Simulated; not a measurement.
# K2AgBiCl6: densities and their differences

Aim: see in K2AgBiCl6 how the density differs from that of free atoms, which states sit where, how charge passes between sublattices, where an added electron goes and how expansion changes the bonding charge. The geometry is as listed and is not relaxed.

Computed with an electronic-structure code (DFT r2SCAN, scalar-relativistic, plane waves, PAW, unless a step's input says otherwise).

## 1. Starting point

The structure is cubic, space group Fm-3m (No. 225). Conventional cell: a = 10.832 Å, b = 10.832 Å, c = 10.832 Å, α = 90.00°, β = 90.00°, γ = 90.00°. K (site symmetry -43m) is surrounded by 12 Cl at 3.83 Å. Around Ag (site symmetry m-3m) lie 6 Cl at 2.70 Å. Bi (site symmetry m-3m) is surrounded by 6 Cl at 2.71 Å. Around Cl (site symmetry 4mm) lie 1 Ag at 2.70 Å and 1 Bi at 2.71 Å and 4 K at 3.83 Å.

Structure file:

```xyz
10
Lattice="0.0000 5.4158 5.4158 5.4158 0.0000 5.4158 5.4158 5.4158 0.0000" Properties=species:S:1:pos:R:3 pbc="T T T"
K     8.1237    8.1237    8.1237
K     2.7079    2.7079    2.7079
Ag    5.4158    5.4158    5.4158
Bi    0.0000    0.0000    0.0000
Cl    2.7128    5.4158    5.4158
Cl    5.4158    5.4158    2.7128
Cl    8.1188    5.4158    5.4158
Cl    5.4158    2.7128    5.4158
Cl    5.4158    8.1188    5.4158
Cl    5.4158    5.4158    8.1188
```

The structure comes from the Materials Project (structure only).

## 2. Ground state at the listed geometry

Contents of input.yaml:

```yaml
crystal:
  lattice:
    - [0.0, 5.415794, 5.415794]
    - [5.415794, 0.0, 5.415794]
    - [5.415794, 5.415794, 0.0]
  atoms:
    - { symbol: K, position: [0.75, 0.75, 0.75] }
    - { symbol: K, position: [0.25, 0.25, 0.25] }
    - { symbol: Ag, position: [0.5, 0.5, 0.5] }
    - { symbol: Bi, position: [0.0, 0.0, 0.0] }
    - { symbol: Cl, position: [0.749544, 0.250456, 0.250456] }
    - { symbol: Cl, position: [0.250456, 0.250456, 0.749544] }
    - { symbol: Cl, position: [0.250456, 0.749544, 0.749544] }
    - { symbol: Cl, position: [0.250456, 0.749544, 0.250456] }
    - { symbol: Cl, position: [0.749544, 0.250456, 0.749544] }
    - { symbol: Cl, position: [0.749544, 0.749544, 0.250456] }
basis:
  ecutwfc: 500
  fft_grid_basis: typed
kpoints:
  mp_grid: { grid: [4, 4, 4] }
hamiltonian:
  xc: r2scan
  pseudopotentials: { kind: paw }
scf:
  occupations: { method: gaussian, width: 0.05 }
output:
  forces: true
  stress: true
  eigenvalues: true
  bader: true
  write_density: true
  volumetric_format: npy
  elf: true
```

The run is started by

```bash
$ dft run input.yaml --threads 2 --pin off --max-ram 4096MiB --backend cpu --events-out ev --progress --plain --runs-dir out
```

Standard output, shortened:

```text
Warning: RAYON_NUM_THREADS=2 ignored (pool sized by the plan → 2); use --threads N
[...]
Pseudopotentials: kind: paw
Pseudopotential: K, paw, valence charge 9, recommended cutoff 500 eV (meta_gga), K.paw
Pseudopotential: Ag, paw, valence charge 19, recommended cutoff 500 eV (meta_gga), Ag.paw
Pseudopotential: Bi, paw, valence charge 15, recommended cutoff 500 eV (meta_gga), Bi.paw
Pseudopotential: Cl, paw, valence charge 7, recommended cutoff 500 eV (meta_gga), Cl.paw
Functional definition: r2SCAN
[...]
Crystal: 10 atoms, lattice volume = 317.699 Å³
Basis set: ecut = 500 eV, 7991 PW (Γ), exchange–correlation on 240×240×240 points (64 copies of the dense FFT grid, shifted against one another)
Bands: 57, of which v1, the nominal top of the filled ones, is band 47 counted from 1 (46 counted from 0)
Symmetry: 48 space group operations
Space group: Fm-3m (ITA 225), of the structure as read, at distance tolerance 6.8e-5 Å
k-points: 8 of 64
[...]
SCF iter   1: F=—  HF=-29615.817231 eV  |F-HF|=—  |Δ(HF+E_count)|=         —  Δρ=4.75e-3  dr2=5.63e-2  dr2_τ=1.98e-2  ethr=1.77e-3  ⟨swp⟩=10.5  Hψ=2100  notcnv=0  defer=14
[...]
SCF iter   7: F=-29615.859952 eV  HF=-29615.859952 eV  |F-HF|=1.45e-8  |Δ(HF+E_count)|=   2.31e-7  Δρ=2.39e-6  dr2=3.14e-8  dr2_τ=1.79e-9  ethr=1.06e-10  ⟨swp⟩=15.6  Hψ=2399  notcnv=0
[...]
SCF converged after 7 iterations
Free energy (F): -29615.859952 eV
[...]
E sigma→0 (E₀):  -29615.859952 eV
Fermi energy:    4.165535 eV
[...]
--- Forces (eV/Å), atoms counted from 1 ---
  atom   1  K      0.00000000    -0.00000000     0.00000000
  atom   2  K      0.00000000    -0.00000000     0.00000000
  atom   3  Ag     0.00000000    -0.00000000     0.00000000
  atom   4  Bi    -0.00000000     0.00000000    -0.00000000
  atom   5  Cl    -0.01237877    -0.00000000     0.00000000
  atom   6  Cl     0.00000000    -0.00000000    -0.01237877
  atom   7  Cl     0.01237877     0.00000000    -0.00000000
  atom   8  Cl     0.00000000    -0.01237877     0.00000000
[...]
--- Stress (GPa, compression-positive) ---
       -0.913180      -0.000000      -0.000000
       -0.000000      -0.913180       0.000000
        0.000000       0.000000      -0.913180
  P = ⅓ Tr σ = -0.9132 GPa (-9.132 kbar)
--- Band table (eV; the first three rows and the last of 8) ---
[...]
--- Bader charges: 10 sites ---
  site symbol  charge [e]  shift [e]
     0      K      0.9272     0.0000
     1      K      0.9272     0.0000
     2     Ag      0.6643     0.0006
     3     Bi      1.7170     0.0003
     4     Cl     -0.7059     0.0001
     5     Cl     -0.7059     0.0001
     6     Cl     -0.7059     0.0001
     7     Cl     -0.7059     0.0001
     8     Cl     -0.7059     0.0001
     9     Cl     -0.7059     0.0001
  estimated error of the sums over rays = 4.1e-4 e
```

Wall time 39 s (2 threads of Arm Neoverse V1, shared host); peak memory 1.6 GiB.

## 3. The fields of the base run

The maps below are laid out on this run's own conventional cell (a, b, c = 10.832, 10.832, 10.832 Å).

Density in a lattice plane of the grid's cell (edges 10.83 and 10.83 Å, at 0.000 of the third edge), which holds Ag and Bi and Cl.

Ten even steps from '0' (-0.06 e/Å³) to '9' (21.05 e/Å³):
```
210000000001310000000001
000000000000000000000000
000000000000000000000000
000000000000000000000000
000000000000000000000000
000000000000000000000000
000000000000000000000000
000000000000000000000000
310000000001210000000001
940000000002320000000004
310000000001210000000001
000000000000000000000000
000000000000000000000000
000000000000000000000000
000000000000000000000000
000000000000000000000000
000000000000000000000000
000000000000000000000000
210000000001310000000001
320000000004940000000002
```
Columns run along the first of these edges and rows up along the second, over one cell in 24 and 20 even steps from the bottom left corner. Atoms in the plane (fractional): Ag at (0.00, 0.50), Ag at (0.50, 0.00), Bi at (0.00, 0.00), Bi at (0.50, 0.50), Cl at (0.25, 0.00), Cl at (0.75, 0.50), Cl at (0.00, 0.25), Cl at (0.50, 0.75), Cl at (0.25, 0.50), Cl at (0.75, 0.00), Cl at (0.00, 0.75), Cl at (0.50, 0.25).

ELF in the same plane.

Values, 12 rows by 12 columns:
```
0.44 0.25 0.59 0.88 0.60 0.11 0.33 0.11 0.60 0.88 0.60 0.25
0.81 0.59 0.02 0.21 0.02 0.60 0.83 0.60 0.02 0.21 0.02 0.60
0.15 0.88 0.21 0.00 0.21 0.88 0.15 0.88 0.21 0.00 0.21 0.88
0.83 0.60 0.02 0.21 0.02 0.59 0.81 0.60 0.02 0.21 0.02 0.60
0.33 0.11 0.60 0.88 0.59 0.25 0.44 0.25 0.60 0.88 0.60 0.11
0.87 0.33 0.83 0.15 0.81 0.44 0.42 0.44 0.81 0.15 0.83 0.33
0.33 0.11 0.60 0.88 0.60 0.25 0.44 0.25 0.59 0.88 0.60 0.11
0.83 0.60 0.02 0.21 0.02 0.60 0.81 0.59 0.02 0.21 0.02 0.60
0.15 0.88 0.21 0.00 0.21 0.88 0.15 0.88 0.21 0.00 0.21 0.88
0.81 0.60 0.02 0.21 0.02 0.60 0.83 0.60 0.02 0.21 0.02 0.59
0.44 0.25 0.60 0.88 0.60 0.11 0.33 0.11 0.60 0.88 0.59 0.25
0.42 0.44 0.81 0.15 0.83 0.33 0.87 0.33 0.83 0.15 0.81 0.44
```
Columns run along the first of these edges and rows up along the second, over one cell in 12 and 12 even steps from the bottom left corner. Atoms in the plane (fractional): Ag at (0.00, 0.50), Ag at (0.50, 0.00), Bi at (0.00, 0.00), Bi at (0.50, 0.50), Cl at (0.25, 0.00), Cl at (0.75, 0.50), Cl at (0.00, 0.25), Cl at (0.50, 0.75), Cl at (0.25, 0.50), Cl at (0.75, 0.00), Cl at (0.00, 0.75), Cl at (0.50, 0.25).

Both are smooth fields of the valence electrons: close to the nuclei they are not physical.

The highest ELF values outside the cores: 0.88 in the shell around Cl, 0.8 Å from Cl.

The reference for the deformation density is the superposition of neutral spherical atoms (taken from a run stopped after its first cycle, not shown).

Deformation density: the crystal less neutral atoms. These are valence pseudo-densities (PAW): inside the atomic spheres they are not the true ones.

Deformation density in a lattice plane of the grid's cell (edges 7.66 and 7.66 Å, at 0.250 of the third edge), which holds K and Cl.

Values in 10⁻³ e/Å³, 12 rows by 12 columns:
```
-20.42  19.45  33.49  23.49   1.66  -5.55   1.30  22.88  33.67  19.63 -18.91 -41.58
-20.30  37.25  13.28  50.02  26.84  -0.13  -0.48  26.75  53.56  13.32  38.64 -18.91
-12.90  19.63  13.32 -85.07   8.10  11.47  -4.58  11.47   8.10 -85.07  13.32  19.63
 -0.90  -0.51  33.88  51.09   8.01  18  -6.17  -5.63  18.32   8.10  53.56  33.67
  2.11  -5.98   2.51  23.33  26.11  11.38  -6.28 -14.10  -5.63  11.47  26.75  22.88
 -3.83  -9.07  -9.11  -3.77   1.37  -0.58  -4.80  -6.28  -6.17  -4.58  -0.48   1.30
 -9.11  -8.51  -4.40  -8.02  -9.08  -5.71  -0.58  11.38  18  11.47  -0.13  -5.55
 -9.15  -4.76  -1.43  -1.41  -4.74  -9.08   1.37  26.11   8.01   8.10  26.84   1.66
 -3.75  -8.04  -1.44 -87.67  -1.41  -8.02  -3.77  23.33  51.09 -85.07  50.02  23.49
  2.20  -9.04  -4.39  -1.44  -1.43  -4.40  -9.11   2.51  33.88  13.32  13.28  33.49
 -1.23  -6.23  -9.04  -8.04  -4.76  -8.51  -9.07  -5.98  -0.51  19.63  37.25  19.45
-13.47  -1.23   2.20  -3.75  -9.15  -9.11  -3.83   2.11  -0.90 -12.90 -20.30 -20.42
```
Columns run along the first of these edges and rows up along the second, over one cell in 12 and 12 even steps from the bottom left corner. Atoms in the plane (fractional): K at (0.25, 0.25), Cl at (0.75, 0.25), Cl at (0.25, 0.75), Cl at (0.75, 0.75).

**Describe the bonding charge.**

- Ag–Cl (2.70 Å): Δρ is about zero at the midpoint: little charge gathers at the midpoint.
- Bi–Cl (2.71 Å): Δρ is +0.02 e/Å³ at the midpoint, so little bond charge builds up halfway.
- Cl–K (3.83 Å): Δρ is about zero at the midpoint: little charge gathers at the midpoint.
- Outside the cores the largest gain is 0.06 e/Å³, 1.0 Å from a Cl nucleus, and the largest loss 0.07 e/Å³, 1.2 Å from a Bi nucleus.
- In all about 0.21 e an atom is rearranged against the free atoms.
- Bader charges: K +0.93, Ag +0.66, Bi +1.72 and Cl −0.71 e.

## 4. Energy-resolved densities and projections

The windows are set from the levels of the base run, in eV from its Fermi level.

Edit input.yaml of step 2 so:

```diff
@@ -26,9 +26,28 @@
   occupations: { method: gaussian, width: 0.05 }
+  n_extra_bands: 10
 output:
   forces: true
-  stress: true
+  stress: false
   eigenvalues: true
-  bader: true
-  write_density: true
+  bader: false
+  write_density: false
   volumetric_format: npy
-  elf: true
+  band_densities:
+    - { e_range: [-1.71, -1.1] }
+    - { e_range: [1.1, 1.71] }
+    - { e_range: [-5.17, -3.8] }
+    - { e_range: [-3.8, -2.45] }
+    - { e_range: [-5.18, -1.08] }
+    - { e_range: [-6.28, -5.43] }
+    - { e_range: [-11.63, -11.42] }
+  dos:
+    e_range: [-30, 8]
+    de: 0.02
+    method: { smearing: { sigma: 0.03, scheme: gaussian } }
+    projected: { site_lists: { Ag: [Ag], Bi: [Bi], Cl: [Cl], K: [K] } }
+checkpoint:
+  read: start.run
+  write: ck
+  compress: false
+  write_wavefunctions: false
+  write_every: 100000
```

The run is started by

```bash
$ dft run input.yaml --threads 2 --pin off --max-ram 4096MiB --backend cpu --events-out ev --progress --plain --runs-dir out
```

Standard output, shortened:

```text
Warning: RAYON_NUM_THREADS=2 ignored (pool sized by the plan → 2); use --threads N
scf.n_extra_bands = 10 over 47 filled bands (N_el = 94.0): the run solves 57 bands
[...]
[... 6 set-up lines as earlier in the session ...]
[...]
Crystal: 10 atoms, lattice volume = 317.699 Å³
Basis set: ecut = 500 eV, 7991 PW (Γ), exchange–correlation on 240×240×240 points (64 copies of the dense FFT grid, shifted against one another)
Bands: 57, of which v1, the nominal top of the filled ones, is band 47 counted from 1 (46 counted from 0)
[...]
  atom   4  Bi    -0.00000000     0.00000000     0.00000000
  atom   5  Cl    -0.01234074    -0.00000000    -0.00000000
  atom   6  Cl    -0.00000000    -0.00000000    -0.01234074
  atom   7  Cl     0.01234074     0.00000000    -0.00000000
  atom   8  Cl     0.00000000    -0.01234074     0.00000000
[...]
--- Band table (eV; the first three rows and the last of 8) ---
[...]
--- Band densities, each state counted as filled ---
  window                                       electrons  max residual (eV)  cut levels
  e_range: [-1.71, -1.1]                        1.031250             1.8e-6           0
  e_range: [1.1, 1.71]                          1.500000             1.8e-4           0
  e_range: [-5.17, -3.8]                       14.218750             2.2e-6           0
  e_range: [-3.8, -2.45]                       22.156250             2.3e-6           0
  e_range: [-5.18, -1.08]                      40.000000             2.3e-6           0
  e_range: [-6.28, -5.43]                       6.000000             9.2e-7           0
  e_range: [-11.63, -11.42]                     2.000000             4.8e-7           0
```

It took 13 s on 2 threads of Arm Neoverse V1, shared host; peak memory 1.6 GiB.

```
window (eV from the valence-band maximum)                               what it holds  electrons a cell                        main Löwdin character
                      −10.52 to −10.31 eV                   a separate group of bands              2.00  Bi 6s (70 %), Cl 3p (15 %) and Cl 3s (15 %)
                          −5.2 to −4.3 eV                   a separate group of bands              6.00  Cl 3p (70 %), Bi 6p (20 %) and Ag 4d (10 %)
                           −4.1 to 0.0 eV                the whole upper valence band             40.00                Cl 3p (75 %) and Ag 4d (25 %)
                          −4.1 to −2.7 eV   the lower third of the upper valence band             14.22                Cl 3p (75 %) and Ag 4d (20 %)
                          −2.7 to −1.3 eV  the middle third of the upper valence band             22.16                Cl 3p (75 %) and Ag 4d (20 %)
                           −0.6 to 0.0 eV                 the top of the valence band              1.03                Cl 3p (55 %) and Ag 4d (35 %)
                          +2.2 to +2.8 eV           the bottom of the conduction band              1.50  Bi 6p (55 %), Ag 5s (20 %) and Cl 3p (15 %)
```

Density of the top of the valence band, scaled to one electron a cell, in a lattice plane of the grid's cell (edges 7.66 and 7.66 Å, at 0.250 of the third edge), which holds K and Cl.

Ten even steps from ' ' (0 × 10⁻³ per Å³) to '@' (43.81 × 10⁻³ per Å³):
```
                                                
    ......                        ....          
    ..--==..                      ::==--..      
    ..==%%++..::::            ::::  **%%==..    
      ::**++..++##::          ::##++..++**::    
        ....  ++@@++..        ..==@@**......    
              ::++==..          ..--++--        
                ......              ....        
                                                
                                                
                                                
                              ::--::..          
                              --**%%++..        
                              ..==##**--        
                                  ......        
                                  ::**##--..    
                                  ..==##**::    
                                    ..::::..    
                                                
                                                
```
Columns run along the first of these edges and rows up along the second, over one cell in 24 and 20 even steps from the bottom left corner. Atoms in the plane (fractional): K at (0.25, 0.25), Cl at (0.75, 0.25), Cl at (0.25, 0.75), Cl at (0.75, 0.75).

Projected on a minimal set of atomic orbitals (Löwdin), they are Cl 3p (55 %) and Ag 4d (35 %). In space (atomic cells sized by Bader volumes) the density divides as Cl about 55 %, Ag about 35 %, Bi about 10 % and K little. The states are tightly held on the atoms.

## 5. The crystal without its K atoms

The atoms left keep their places in the same cell.

Contents of input.yaml:

```yaml
crystal:
  lattice:
    - [0.0, 5.415794, 5.415794]
    - [5.415794, 0.0, 5.415794]
    - [5.415794, 5.415794, 0.0]
  atoms:
    - { symbol: Ag, position: [0.5, 0.5, 0.5] }
    - { symbol: Bi, position: [0.0, 0.0, 0.0] }
    - { symbol: Cl, position: [0.749544, 0.250456, 0.250456], spin: 1.0 }
    - { symbol: Cl, position: [0.250456, 0.250456, 0.749544], spin: 1.0 }
    - { symbol: Cl, position: [0.250456, 0.749544, 0.749544], spin: 1.0 }
    - { symbol: Cl, position: [0.250456, 0.749544, 0.250456], spin: 1.0 }
    - { symbol: Cl, position: [0.749544, 0.250456, 0.749544], spin: 1.0 }
    - { symbol: Cl, position: [0.749544, 0.749544, 0.250456], spin: 1.0 }
magnetization:
  spin_polarized: true
basis:
  ecutwfc: 500
  fft_grid_basis: typed
kpoints:
  mp_grid: { grid: [4, 4, 4] }
hamiltonian:
  xc: r2scan
  pseudopotentials: { kind: paw }
scf:
  occupations: { method: gaussian, width: 0.1 }
output:
  forces: true
  stress: true
  eigenvalues: true
  bader: true
  write_density: true
  volumetric_format: npy
  populations: true
```

The run is started by

```bash
$ dft run input.yaml --threads 2 --pin off --max-ram 4096MiB --backend cpu --events-out ev --progress --plain --runs-dir out
```

Standard output, shortened:

```text
Warning: RAYON_NUM_THREADS=2 ignored (pool sized by the plan → 2); use --threads N
[...]
[... 5 set-up lines as earlier in the session ...]
[...]
Crystal: 8 atoms, lattice volume = 317.699 Å³
Basis set: ecut = 500 eV, 7991 PW (Γ), exchange–correlation on 240×240×240 points (64 copies of the dense FFT grid, shifted against one another)
Bands: 50, of which v1, the nominal top of the filled ones, is band 38 counted from 1 (37 counted from 0)
[... 2 set-up lines as earlier in the session ...]
Magnetic group: BNS 225.116 (UNI 1618), of the structure as read, at distance tolerance 6.8e-5 Å
k-points: 8 of 64
[...]
Starting moments: Σ|m| = 6 μB on 6 of 8 sites
[...]
WARN: the starting moments were not kept: the SCF closed with an absolute magnetisation of 6.6e-4 μB, where they sum to 6 μB in size (6 sites). That is at most 0.1 of that sum. Measured as dr2_m measures the in/out step, that magnetisation stands 2.5e-8 eV from none, at or under the [...]
  atom   8  Cl     0.00000000    -0.00000000     0.22272247
[...]
--- Stress (GPa, compression-positive) ---
       -3.607754      -0.000000       0.000000
        0.000000      -3.607754      -0.000000
        0.000000      -0.000000      -3.607754
  P = ⅓ Tr σ = -3.6078 GPa (-36.078 kbar)
--- Band table (eV; the first three rows and the last of 16) ---
[...]
--- Löwdin populations: 8 sites ---
  site symbol       q [e]    m [muB]
     0     Ag     18.0918    -0.0001
     1     Bi     13.6185     0.0000
     2     Cl      7.3399    -0.0001
     3     Cl      7.3399    -0.0001
     4     Cl      7.3399    -0.0001
     5     Cl      7.3399    -0.0001
     6     Cl      7.3399    -0.0001
     7     Cl      7.3399    -0.0001
  spilling = 0.003294 (of n_electrons = 76.000000)
--- Bader charges: 8 sites ---
  site symbol  charge [e]  shift [e]    m [muB]
     0     Ag      0.8818     0.0007    -0.0001
     1     Bi      1.8289     0.0003     0.0000
     2     Cl     -0.4518     0.0002    -0.0001
     3     Cl     -0.4518     0.0002    -0.0001
     4     Cl     -0.4518     0.0002    -0.0001
     5     Cl     -0.4518     0.0002    -0.0001
     6     Cl     -0.4518     0.0002    -0.0001
     7     Cl     -0.4518     0.0002    -0.0001
  estimated error of the sums over rays = 3.7e-4 e
```

It took 85 s on 2 threads of Arm Neoverse V1, shared host; peak memory 1.7 GiB.

## 6. The K sublattice alone

The atoms left keep their places in the same cell.

Contents of input.yaml:

```yaml
crystal:
  lattice:
    - [0.0, 5.415794, 5.415794]
    - [5.415794, 0.0, 5.415794]
    - [5.415794, 5.415794, 0.0]
  atoms:
    - { symbol: K, position: [0.75, 0.75, 0.75] }
    - { symbol: K, position: [0.25, 0.25, 0.25] }
basis:
  ecutwfc: 500
  fft_grid_basis: typed
kpoints:
  mp_grid: { grid: [4, 4, 4] }
hamiltonian:
  xc: r2scan
  pseudopotentials: { kind: paw }
scf:
  occupations: { method: gaussian, width: 0.1 }
output:
  forces: true
  stress: true
  eigenvalues: true
  bader: true
  write_density: true
  volumetric_format: npy
```

The run is started by

```bash
$ dft run input.yaml --threads 2 --pin off --max-ram 4096MiB --backend cpu --events-out ev --progress --plain --runs-dir out
```

Standard output, shortened:

```text
Warning: RAYON_NUM_THREADS=2 ignored (pool sized by the plan → 2); use --threads N
[...]
[... 3 set-up lines as earlier in the session ...]
[...]
Crystal: 2 atoms, lattice volume = 317.699 Å³
Basis set: ecut = 500 eV, 7991 PW (Γ), exchange–correlation on 240×240×240 points (64 copies of the dense FFT grid, shifted against one another)
Bands: 13, of which v1, the nominal top of the filled ones, is band 9 counted from 1 (8 counted from 0)
Symmetry: 96 space group operations
Space group: Pm-3m (ITA 221), of the structure as read, at distance tolerance 6.8e-5 Å
k-points: 8 of 64
[...]
SCF iter   1: F=—  HF=-3084.261409 eV  |F-HF|=—  |Δ(HF+E_count)|=         —  Δρ=1.98e-3  dr2=1.65e-2  dr2_τ=3.69e-4  ethr=1.77e-3  ⟨swp⟩=6.0  Hψ=634  notcnv=0
[...]
SCF iter   7: F=-3084.322536 eV  HF=-3084.322535 eV  |F-HF|=3.45e-7  |Δ(HF+E_count)|=   6.12e-6  Δρ=3.19e-6  dr2=9.57e-8  dr2_τ=3.90e-10  ethr=5.56e-10  ⟨swp⟩=6.1  Hψ=668  notcnv=0
[...]
SCF converged after 7 iterations
Free energy (F): -3084.322536 eV
[...]
E sigma→0 (E₀):  -3084.319026 eV
Entropy (-TS):   -0.007019 eV (-3.510 meV/atom)
Fermi energy:    -0.122479 eV
[...]
--- Forces (eV/Å), atoms counted from 1 ---
  atom   1  K      0.00000000    -0.00000000     0.00000000
  atom   2  K      0.00000000    -0.00000000     0.00000000
[...]
--- Stress (GPa, compression-positive) ---
       -0.540932      -0.000000       0.000000
       -0.000000      -0.540932       0.000000
       -0.000000       0.000000      -0.540932
  P = ⅓ Tr σ = -0.5409 GPa (-5.409 kbar)
--- Band table (eV; the first three rows and the last of 8) ---
  k-point 0: bands = ["-34.6191", "-34.6186", "-17.3064", "-17.3064", "-17.3064", "-17.3006", "-17.3006", "-17.3006", "-1.7411", "2.0681", "2.0681", "2.0681", "2.3943"]
[...]
--- Bader charges: 2 sites ---
  site symbol  charge [e]  shift [e]
     0      K      0.0000     0.0000
     1      K      0.0000     0.0000
  estimated error of the sums over rays = 1.5e-6 e
```

Run time: 7.8 s. Hardware: 2 threads of Arm Neoverse V1, shared host; peak memory 1.3 GiB.

(Continued in part 2 of 2.)
